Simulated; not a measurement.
## Molecular dynamics of Sr4Y2Tl2Cu3O14

input.yaml

```yaml
crystal:
  lattice:
    - [0.0, 12.313704, 3.885839]
    - [3.872093, 0.0, 3.885839]
    - [3.872093, 12.313704, 0.0]
  atoms:
    - { symbol: Sr, position: [0.4041725, 0.1112315, 0.3887685] }
    - { symbol: Sr, position: [0.1112315, 0.4041725, 0.0958275] }
    - { symbol: "Y", position: [0.2505865, 0.2505865, 0.2494135] }
    - { symbol: Tl, position: [0.0340395, 0.0340395, 0.9659605] }
    - { symbol: Cu, position: [0.3211135, 0.6824345, 0.3175655] }
    - { symbol: O, position: [0.0607995, 0.9412965, 0.5587035] }
    - { symbol: O, position: [0.5612555, 0.9411225, 0.0588775] }
    - { symbol: O, position: [0.9412965, 0.0607995, 0.4392005] }
    - { symbol: O, position: [0.4411225, 0.0612555, 0.9387445] }
    - { symbol: O, position: [0.9705855, 0.4705855, 0.0294145] }
    - { symbol: O, position: [0.4136385, 0.5877245, 0.4122755] }
    - { symbol: O, position: [0.0877245, 0.9136385, 0.0863615] }
    - { symbol: Sr, position: [0.9041725, 0.6112315, 0.8887685] }
    - { symbol: Sr, position: [0.6112315, 0.9041725, 0.5958275] }
    - { symbol: "Y", position: [0.7505865, 0.7505865, 0.7494135] }
    - { symbol: Tl, position: [0.5340395, 0.5340395, 0.4659605] }
    - { symbol: Cu, position: [0.8211135, 0.1824345, 0.8175655] }
    - { symbol: Cu, position: [0.6824345, 0.3211135, 0.6788865] }
    - { symbol: O, position: [0.5607995, 0.4412965, 0.0587035] }
    - { symbol: O, position: [0.0612555, 0.4411225, 0.5588775] }
    - { symbol: O, position: [0.4412965, 0.5607995, 0.9392005] }
    - { symbol: O, position: [0.9411225, 0.5612555, 0.4387445] }
    - { symbol: O, position: [0.4705855, 0.9705855, 0.5294145] }
    - { symbol: O, position: [0.9136385, 0.0877245, 0.9122755] }
    - { symbol: O, position: [0.5877245, 0.4136385, 0.5863615] }
basis:
  ecutwfc: 420.0
kpoints:
  mp_grid: { grid: [2, 2, 2] }
hamiltonian:
  xc: pbe
scf:
  occupations: { method: fermi_dirac, width: 0.05 }
  lower_state_search: "off"
md:
  timestep: 1
  n_steps: 120
  ensemble: nvt_nose_hoover
  temperature: 1200.0
  initial_velocities: maxwell_boltzmann
  seed: 402015
  nose_hoover: { tau: 200.0, chain_length: 3 }
```

Launched with:

```bash
$ dft run input.yaml --threads 2 --pin off --max-ram 5120MiB --backend cpu --events-out ev --progress --plain --runs-dir out
```

It starts from an unrelaxed structure (largest force component 1.86 eV/Å).

Output, in part (step lines):

```
md step     0: t =     0.00 fs  T =  1200.0 K  F+E_penalty+E_count = -72593.57317090 eV  E_kin = 3.722688 eV  conserved = -72589.85048293 eV  (15 SCF iters)
md step     1: t =     1.00 fs  T =  1208.8 K  F+E_penalty+E_count = -72593.60044478 eV  E_kin = 3.749918 eV  conserved = -72589.85052692 eV  (14 SCF iters)
md step     2: t =     2.00 fs  T =  1212.9 K  F+E_penalty+E_count = -72593.61317285 eV  E_kin = 3.762603 eV  conserved = -72589.85056851 eV  (14 SCF iters)
md step     3: t =     3.00 fs  T =  1212.1 K  F+E_penalty+E_count = -72593.61071816 eV  E_kin = 3.760107 eV  conserved = -72589.85060639 eV  (14 SCF iters)
md step     4: t =     4.00 fs  T =  1206.2 K  F+E_penalty+E_count = -72593.59254542 eV  E_kin = 3.741897 eV  conserved = -72589.85063847 eV  (14 SCF iters)
md step     5: t =     5.00 fs  T =  1195.1 K  F+E_penalty+E_count = -72593.55825368 eV  E_kin = 3.707575 eV  conserved = -72589.85066234 eV  (5 SCF iters)
md step     6: t =     6.00 fs  T =  1178.8 K  F+E_penalty+E_count = -72593.50761834 eV  E_kin = 3.656922 eV  conserved = -72589.85067465 eV  (4 SCF iters)
md step     7: t =     7.00 fs  T =  1157.2 K  F+E_penalty+E_count = -72593.44064242 eV  E_kin = 3.589949 eV  conserved = -72589.85067088 eV  (5 SCF iters)
[... lines left out ...]
md step   120: t =   120.00 fs  T =   991.9 K  F+E_penalty+E_count = -72592.63899426 eV  E_kin = 3.077262 eV  conserved = -72589.85029022 eV  (10 SCF iters)
```

The steps, from the saved trajectory:

| time (fs) | T (K) | potential energy less start (eV) | conserved less start (meV/atom) |
| --- | --- | --- | --- |
| 0.0 | 1200 | 0.000 | 0.00 |
| 4.0 | 1206 | -0.019 | -0.01 |
| 8.0 | 1130 | 0.216 | -0.01 |
| 12.0 | 978 | 0.688 | 0.01 |
| 16.0 | 792 | 1.268 | 0.05 |
| 20.0 | 652 | 1.705 | 0.08 |
| 24.0 | 623 | 1.794 | 0.08 |
| 28.0 | 696 | 1.569 | 0.04 |
| 32.0 | 802 | 1.243 | 0.01 |
| 36.0 | 871 | 1.035 | -0.01 |
| 40.0 | 863 | 1.065 | -0.01 |
| 44.0 | 778 | 1.334 | 0.01 |
| 48.0 | 661 | 1.703 | 0.04 |
| 52.0 | 580 | 1.963 | 0.06 |
| 56.0 | 572 | 1.994 | 0.06 |
| 60.0 | 625 | 1.835 | 0.04 |
| 64.0 | 705 | 1.596 | 0.02 |
| 68.0 | 774 | 1.389 | 0.01 |
| 72.0 | 803 | 1.314 | 0.00 |
| 76.0 | 776 | 1.411 | 0.01 |
| 80.0 | 711 | 1.625 | 0.03 |
| 84.0 | 655 | 1.811 | 0.06 |
| 88.0 | 649 | 1.842 | 0.05 |
| 92.0 | 688 | 1.735 | 0.04 |
| 96.0 | 736 | 1.600 | 0.03 |
| 100.0 | 772 | 1.505 | 0.03 |
| 104.0 | 802 | 1.434 | 0.04 |
| 108.0 | 840 | 1.335 | 0.05 |
| 112.0 | 895 | 1.185 | 0.04 |
| 116.0 | 956 | 1.019 | 0.03 |
| 120.0 | 992 | 0.934 | 0.01 |

The run went to its last step. The conserved energy stayed within 0.087 meV per atom of its start (net change 0.0077 meV per atom), so the integration is sound. The mean temperature of the second half is 36 % below the set value. A run of 0.12 ps of so small a system gives no equilibrium averages. Limits of this set-up: coarse k mesh, odd electron count without spin.

Mean squared displacements from the first frame to the last, about the centre of mass: Sr 0.06 Å², Y 0.05 Å², Tl 0.05 Å², Cu 0.03 Å², O 0.09 Å².

Last frame:

```xyz
25
Lattice="0.0000 12.3137 3.8858 3.8721 0.0000 3.8858 3.8721 12.3137 0.0000" Properties=species:S:1:pos:R:3
Sr 2.081 9.655 1.889
Sr 2.114 2.618 2.170
Y 1.867 5.961 1.945
Tl 3.695 12.191 0.094
Cu 3.921 7.974 3.797
O 5.769 7.856 3.567
O 4.160 7.517 5.855
O 1.893 17.315 3.812
O 3.932 16.912 2.135
O 2.187 12.303 6.087
O 3.878 10.400 3.691
O 4.132 2.094 3.873
Sr 5.970 22.136 5.690
Sr 6.056 14.916 5.971
Y 5.578 18.440 5.918
Tl 3.871 12.377 4.314
Cu 3.812 20.190 3.783
Cu 3.766 16.927 4.030
O 2.001 7.782 4.084
O 3.653 7.573 1.774
O 5.618 16.970 4.130
O 3.623 17.035 6.009
O 5.899 12.221 5.580
O 3.842 22.472 3.681
O 4.020 14.437 3.960
```

Time of the run: 15 min on 2 threads of Intel(R) Xeon(R) Platinum 8488C (Sapphire Rapids) (shared host), peak memory 1.3 GiB.
